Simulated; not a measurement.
# CdTe: a line through an energy map, part 2 of 2

Aim: follow the energy of CdTe (P6_3mc, No. 186; 4 atoms in the cell) along one coordinate, lattice constant c, with the other held at lattice constant a (and b) = 4.793 Å.

DFT PBE, scalar-relativistic, plane waves, PAW.

## (5) Point (4.793 Å, 7.362 Å)

Contents of input.yaml:

```yaml
crystal:
  lattice:
    - [4.7928, 0.0, 0.0]
    - [-2.3964, 4.1506865553, 0.0]
    - [0.0, 0.0, 7.3618]
  atoms:
    - { symbol: Cd, position: [0.3333333333, 0.6666666667, 0.0002450465] }
    - { symbol: Cd, position: [0.6666666667, 0.3333333333, 0.5002450465] }
    - { symbol: Te, position: [0.3333333333, 0.6666666667, 0.3747549535] }
    - { symbol: Te, position: [0.6666666667, 0.3333333333, 0.8747549535] }
basis:
  ecutwfc: 420
kpoints:
  mp_grid: { grid: [9, 9, 4] }
hamiltonian:
  xc: pbe
  pseudopotentials: { kind: paw, paw: { folder: soft_1 } }
scf:
  occupations: { method: gaussian, width: 0.05 }
output:
  forces: true
  stress: true
  eigenvalues: true
```

The run is started by

```console
dft run input.yaml --threads 1 --pin off --max-ram 2048MiB --backend cpu --events-out ev --progress --plain --runs-dir out
```

The log of the run, cut to the lines that bear on the results:

```text
Warning: RAYON_NUM_THREADS=1 ignored (pool sized by the plan → 1); use --threads N
[...]
Pseudopotentials: kind: paw
Pseudopotential: Cd, paw, valence charge 20, recommended cutoff 420 eV (normal), <dir>
Pseudopotential: Te, paw, valence charge 16, recommended cutoff 420 eV (normal), <dir>
Functional definition: PBE
[...]
Crystal: 4 atoms, lattice volume = 146.451 Å³
Basis set: ecut = 420 eV, 2845 PW (Γ), exchange–correlation on 72×72×100 points (8 copies of the dense FFT grid, shifted against one another)
Bands: 44, of which v1, the nominal top of the filled ones, is band 36 counted from 1 (35 counted from 0)
Symmetry: 12 space group operations
Space group: P63mc (ITA 186), of the structure as read, at distance tolerance 5.3e-5 Å
k-points: 36 of 324 (time reversal used)
[...]
SCF iter   1: F=—  HF=-30470.972537 eV  |F-HF|=—  |Δ(HF+E_count)|=         —  Δρ=2.09e-2  dr2=4.48e-1  ethr=3.10e-3  ⟨swp⟩=9.2  Hψ=6979  notcnv=0  defer=10
[...]
SCF iter   8: F=-30470.912001 eV  HF=-30470.912001 eV  |F-HF|=1.38e-7  |Δ(HF+E_count)|=   3.34e-6  Δρ=4.27e-6  dr2=4.18e-8  ethr=1.39e-10  ⟨swp⟩=12.9  Hψ=7734  notcnv=0
[...]
SCF converged after 8 iterations
Free energy (F): -30470.912001 eV
[...]
E sigma→0 (E₀):  -30470.912001 eV
Fermi energy:    6.778213 eV
[...]
--- Forces (eV/Å), atoms counted from 1 ---
  atom   1  Cd     0.00000000     0.00000000    -0.42749695
  atom   2  Cd     0.00000000    -0.00000000    -0.42749695
  atom   3  Te     0.00000000     0.00000000     0.42746427
  atom   4  Te    -0.00000000    -0.00000000     0.42746427
[...]
--- Stress (GPa, compression-positive) ---
       -1.501614       0.000000      -0.000000
        0.000000      -1.501614       0.000000
       -0.000000       0.000000       2.987785
  P = ⅓ Tr σ = -0.0051 GPa (-0.051 kbar)
--- Band table (eV; the first three rows and the last of 36) ---
[...]
```

It took 42 s on 1 thread of Arm Neoverse N1, shared host; peak memory 0.44 GiB.

That is 22 meV/atom from the zero.

## (6) Changed: symmetry.detect false, ecutrho_ratio 6, occupations.width 0.1, ecutwfc left out

Edit input.yaml of step 5 so:

```diff
@@ -10,4 +10,5 @@
     - { symbol: Te, position: [0.6666666667, 0.3333333333, 0.8747549535] }
+  symmetry: { detect: false }
 basis:
-  ecutwfc: 420
+  ecutrho_ratio: 6
 kpoints:
@@ -18,6 +19,6 @@
 scf:
-  occupations: { method: gaussian, width: 0.05 }
+  occupations: { method: gaussian, width: 0.1 }
 output:
   forces: true
+  eigenvalues: true
   stress: true
-  eigenvalues: true
```

The run is started by

```console
dft run input.yaml --threads 1 --pin off --max-ram 2048MiB --backend cpu --events-out ev --progress --plain --runs-dir out
```

The log of the run, cut to the lines that bear on the results:

```text
Warning: RAYON_NUM_THREADS=1 ignored (pool sized by the plan → 1); use --threads N
[...]
[... 4 set-up lines as earlier in the session ...]
[...]
Crystal: 4 atoms, lattice volume = 146.451 Å³
Basis set: ecut = 420 eV, 2845 PW (Γ), exchange–correlation on 80×80×128 points (8 copies of the dense FFT grid, shifted against one another)
Bands: 44, of which v1, the nominal top of the filled ones, is band 36 counted from 1 (35 counted from 0)
Symmetry: 1 space group operations
k-points: 163 of 324 (time reversal used)
[...]
SCF iter   1: F=—  HF=-30470.972376 eV  |F-HF|=—  |Δ(HF+E_count)|=         —  Δρ=2.09e-2  dr2=4.47e-1  ethr=3.10e-3  ⟨swp⟩=9.6  Hψ=32093  notcnv=0
[...]
SCF iter   8: F=-30470.911994 eV  HF=-30470.911994 eV  |F-HF|=1.38e-7  |Δ(HF+E_count)|=   3.39e-6  Δρ=4.36e-6  dr2=4.29e-8  ethr=1.39e-10  ⟨swp⟩=13.0  Hψ=34620  notcnv=0
[...]
SCF converged after 8 iterations
Free energy (F): -30470.911994 eV
[...]
E sigma→0 (E₀):  -30470.911994 eV
Entropy (-TS):   -0.000000 eV (-0.000 meV/atom)
Fermi energy:    6.780249 eV
[...]
--- Forces (eV/Å), atoms counted from 1 ---
  atom   1  Cd     0.00000008     0.00000010    -0.42749620
  atom   2  Cd    -0.00000005    -0.00000003    -0.42749591
  atom   3  Te    -0.00000001    -0.00000000     0.42746590
  atom   4  Te     0.00000011    -0.00000003     0.42745997
[...]
--- Stress (GPa, compression-positive) ---
       -1.501611       0.000000       0.000000
        0.000000      -1.501611       0.000000
        0.000000       0.000000       2.987783
  P = ⅓ Tr σ = -0.0051 GPa (-0.051 kbar)
--- Band table (eV; the first three rows and the last of 163) ---
[...]
```

It took 2.8 min on 1 thread of Arm Neoverse N1, shared host; peak memory 0.89 GiB.

| run | ending | energy change | pressure (GPa) | gap (eV) | force (eV/Å) | cycles | time |
| --- | --- | --- | --- | --- | --- | --- | --- |
| step 5 | converged | 0 | 0.0 | 0.63 | 0.43 | 8 | 42 s |
| variant | converged | 0.0 meV/atom (σ→0) | 0.0 | 0.63 | 0.43 | 8 | 2.8 min |

Changing the use of symmetry, numerical grids and smearing leaves the energy as it was (0.0 meV/atom). Cost: 2.8 min against 42 s.

## (7) The run at (4.793 Å, 7.669 Å)

Edit input.yaml of step 5 so:

```diff
@@ -4,3 +4,3 @@
     - [-2.3964, 4.1506865553, 0.0]
-    - [0.0, 0.0, 7.3618]
+    - [0.0, 0.0, 7.6685373764]
   atoms:
```

The run is started by

```console
dft run input.yaml --threads 1 --pin off --max-ram 2048MiB --backend cpu --events-out ev --progress --plain --runs-dir out
```

The log of the run, cut to the lines that bear on the results:

```text
Warning: RAYON_NUM_THREADS=1 ignored (pool sized by the plan → 1); use --threads N
[...]
[... 4 set-up lines as earlier in the session ...]
[...]
Crystal: 4 atoms, lattice volume = 152.553 Å³
Basis set: ecut = 420 eV, 2929 PW (Γ), exchange–correlation on 72×72×108 points (8 copies of the dense FFT grid, shifted against one another)
Bands: 44, of which v1, the nominal top of the filled ones, is band 36 counted from 1 (35 counted from 0)
[... 2 set-up lines as earlier in the session ...]
k-points: 36 of 324 (time reversal used)
[...]
SCF iter   1: F=—  HF=-30471.018796 eV  |F-HF|=—  |Δ(HF+E_count)|=         —  Δρ=2.08e-2  dr2=4.62e-1  ethr=3.10e-3  ⟨swp⟩=9.0  Hψ=6900  notcnv=0  defer=6
[...]
SCF iter   8: F=-30470.951584 eV  HF=-30470.951584 eV  |F-HF|=1.18e-7  |Δ(HF+E_count)|=   2.89e-6  Δρ=3.55e-6  dr2=2.93e-8  ethr=1.39e-10  ⟨swp⟩=12.6  Hψ=7742  notcnv=0
[...]
SCF converged after 8 iterations
Free energy (F): -30470.951584 eV
[...]
E sigma→0 (E₀):  -30470.951584 eV
Fermi energy:    6.186400 eV
[...]
--- Forces (eV/Å), atoms counted from 1 ---
  atom   1  Cd     0.00000000     0.00000000    -0.10793832
  atom   2  Cd     0.00000000    -0.00000000    -0.10793832
  atom   3  Te    -0.00000000     0.00000000     0.10792020
  atom   4  Te    -0.00000000    -0.00000000     0.10792020
[...]
--- Stress (GPa, compression-positive) ---
       -1.945730       0.000000      -0.000000
        0.000000      -1.945730       0.000000
       -0.000000       0.000000      -0.640720
  P = ⅓ Tr σ = -1.5107 GPa (-15.107 kbar)
--- Band table (eV; the first three rows and the last of 36) ---
[...]
```

Wall time 34 s (1 thread of Arm Neoverse N1, shared host); peak memory 0.45 GiB.

Energy on the map's scale: 12 meV/atom.

## (8) Point (4.793 Å, 7.975 Å)

Edit input.yaml of step 7 so:

```diff
@@ -4,3 +4,3 @@
     - [-2.3964, 4.1506865553, 0.0]
-    - [0.0, 0.0, 7.6685373764]
+    - [0.0, 0.0, 7.9753]
   atoms:
```

The run is started by

```console
dft run input.yaml --threads 1 --pin off --max-ram 2048MiB --backend cpu --events-out ev --progress --plain --runs-dir out
```

The log of the run, cut to the lines that bear on the results:

```text
Warning: RAYON_NUM_THREADS=1 ignored (pool sized by the plan → 1); use --threads N
[...]
[... 4 set-up lines as earlier in the session ...]
[...]
Crystal: 4 atoms, lattice volume = 158.656 Å³
Basis set: ecut = 420 eV, 3063 PW (Γ), exchange–correlation on 72×72×108 points (8 copies of the dense FFT grid, shifted against one another)
Bands: 44, of which v1, the nominal top of the filled ones, is band 36 counted from 1 (35 counted from 0)
[... 1 set-up line as earlier in the session ...]
Space group: P63mc (ITA 186), of the structure as read, at distance tolerance 5.4e-5 Å
k-points: 36 of 324 (time reversal used)
[...]
SCF iter   1: F=—  HF=-30470.955485 eV  |F-HF|=—  |Δ(HF+E_count)|=         —  Δρ=2.07e-2  dr2=4.79e-1  ethr=3.10e-3  ⟨swp⟩=8.8  Hψ=6881  notcnv=0  defer=8
[...]
SCF iter   8: F=-30470.880272 eV  HF=-30470.880272 eV  |F-HF|=1.07e-7  |Δ(HF+E_count)|=   2.76e-6  Δρ=3.33e-6  dr2=2.36e-8  ethr=1.39e-10  ⟨swp⟩=12.8  Hψ=7623  notcnv=0
[...]
SCF converged after 8 iterations
Free energy (F): -30470.880272 eV
[...]
E sigma→0 (E₀):  -30470.880272 eV
Fermi energy:    5.673191 eV
[...]
--- Forces (eV/Å), atoms counted from 1 ---
  atom   1  Cd    -0.00000000    -0.00000000     0.02334275
  atom   2  Cd     0.00000000     0.00000000     0.02334275
  atom   3  Te     0.00000000    -0.00000000    -0.02333744
  atom   4  Te    -0.00000000     0.00000000    -0.02333744
[...]
--- Stress (GPa, compression-positive) ---
       -2.302150       0.000000      -0.000000
        0.000000      -2.302150       0.000000
       -0.000000       0.000000      -2.920003
  P = ⅓ Tr σ = -2.5081 GPa (-25.081 kbar)
--- Band table (eV; the first three rows and the last of 36) ---
[...]
```

Run time: 31 s. Hardware: 1 thread of Arm Neoverse N1, shared host; peak memory 0.46 GiB.

On the map this point reads 30 meV/atom.

## (9) The run at (4.793 Å, 8.282 Å)

Edit input.yaml of step 8 so:

```diff
@@ -4,3 +4,3 @@
     - [-2.3964, 4.1506865553, 0.0]
-    - [0.0, 0.0, 7.9753]
+    - [0.0, 0.0, 8.282]
   atoms:
```

The run is started by

```console
dft run input.yaml --threads 1 --pin off --max-ram 2048MiB --backend cpu --events-out ev --progress --plain --runs-dir out
```

The log of the run, cut to the lines that bear on the results:

```text
Warning: RAYON_NUM_THREADS=1 ignored (pool sized by the plan → 1); use --threads N
[...]
[... 4 set-up lines as earlier in the session ...]
[...]
Crystal: 4 atoms, lattice volume = 164.757 Å³
Basis set: ecut = 420 eV, 3159 PW (Γ), exchange–correlation on 72×72×120 points (8 copies of the dense FFT grid, shifted against one another)
Bands: 44, of which v1, the nominal top of the filled ones, is band 36 counted from 1 (35 counted from 0)
[... 1 set-up line as earlier in the session ...]
Space group: P63mc (ITA 186), of the structure as read, at distance tolerance 5.5e-5 Å
k-points: 36 of 324 (time reversal used)
[...]
SCF iter   1: F=—  HF=-30470.825219 eV  |F-HF|=—  |Δ(HF+E_count)|=         —  Δρ=2.06e-2  dr2=5.00e-1  ethr=3.10e-3  ⟨swp⟩=8.6  Hψ=6838  notcnv=0  defer=11
[...]
SCF iter   8: F=-30470.740745 eV  HF=-30470.740745 eV  |F-HF|=1.16e-7  |Δ(HF+E_count)|=   3.16e-6  Δρ=3.26e-6  dr2=2.28e-8  ethr=1.39e-10  ⟨swp⟩=12.8  Hψ=7641  notcnv=0
[...]
SCF converged after 8 iterations
Free energy (F): -30470.740745 eV
[...]
E sigma→0 (E₀):  -30470.740745 eV
Entropy (-TS):   -0.000000 eV (-0.000 meV/atom)
Fermi energy:    5.234265 eV
[...]
--- Forces (eV/Å), atoms counted from 1 ---
  atom   1  Cd    -0.00000000    -0.00000000     0.02949150
  atom   2  Cd    -0.00000000     0.00000000     0.02949150
  atom   3  Te    -0.00000000    -0.00000000    -0.02947895
  atom   4  Te    -0.00000000     0.00000000    -0.02947895
[...]
--- Stress (GPa, compression-positive) ---
       -2.586953       0.000000      -0.000000
        0.000000      -2.586953       0.000000
       -0.000000       0.000000      -4.285058
  P = ⅓ Tr σ = -3.1530 GPa (-31.530 kbar)
--- Band table (eV; the first three rows and the last of 36) ---
[...]
```

Wall time 33 s (1 thread of Arm Neoverse N1, shared host); peak memory 0.47 GiB.

That is 65 meV/atom from the zero.

## (10) Results

What follows sums up all 2 parts.

| lattice constant c (Å) | step | energy (meV/atom) | slope (meV/atom per Å) | pressure (GPa) | band gap on the k-mesh (eV) | largest force on an atom (eV/Å) |
| --- | --- | --- | --- | --- | --- | --- |
| 7.055 | 3 | 75 | −266 | 2.23 | 0.80 | 1.02 |
| 7.362 | 5 | 22 | −93 | −0.01 | 0.63 | 0.43 |
| 7.669 | 7 | 12 | 20 | −1.51 | 0.48 | 0.11 |
| 7.975 | 8 | 30 | 91 | −2.51 | 0.35 | 0.02 |
| 8.282 | 9 | 65 | 133 | −3.15 | 0.28 | 0.03 |

Energies count from the relaxed crystal. Slopes come from the forces (and the stress, where the cell changes), not from differences of energies.

| run | outcome |
| --- | --- |
| step 4, run with mp_grid.grid [3, 3, 1], xc rpbe, occupations.method tetrahedron_uncorrected, ecutwfc left out, width left out (against step 3) | converged; the pressure goes from 2.2 to 3.5 GPa; the gap on the mesh goes from 0.80 to 0.91 eV |
| step 6, run with symmetry.detect false, ecutrho_ratio 6, occupations.width 0.1, ecutwfc left out (against step 5) | 0.0 meV/atom |

**Reading.** The lowest point of the line is at 7.669 Å, 12 meV/atom from the zero. Energies and slopes round the minimum, fitted together, put the minimum at 7.6026 Å, with a curvature of about 320 meV/atom per Å². The highest point computed, at 7.055 Å, lies 63 meV/atom above the lowest. This is one cut through a surface in two coordinates; the map's lowest point lies off it. Spin-orbit coupling is left out, which matters for the bands of Te.

These are semilocal Kohn-Sham gaps, which aren't the measured quantity. Such gaps usually fall short of the measured ones; spin-orbit coupling, left out here, narrows gaps with Te, so the two errors partly cancel.
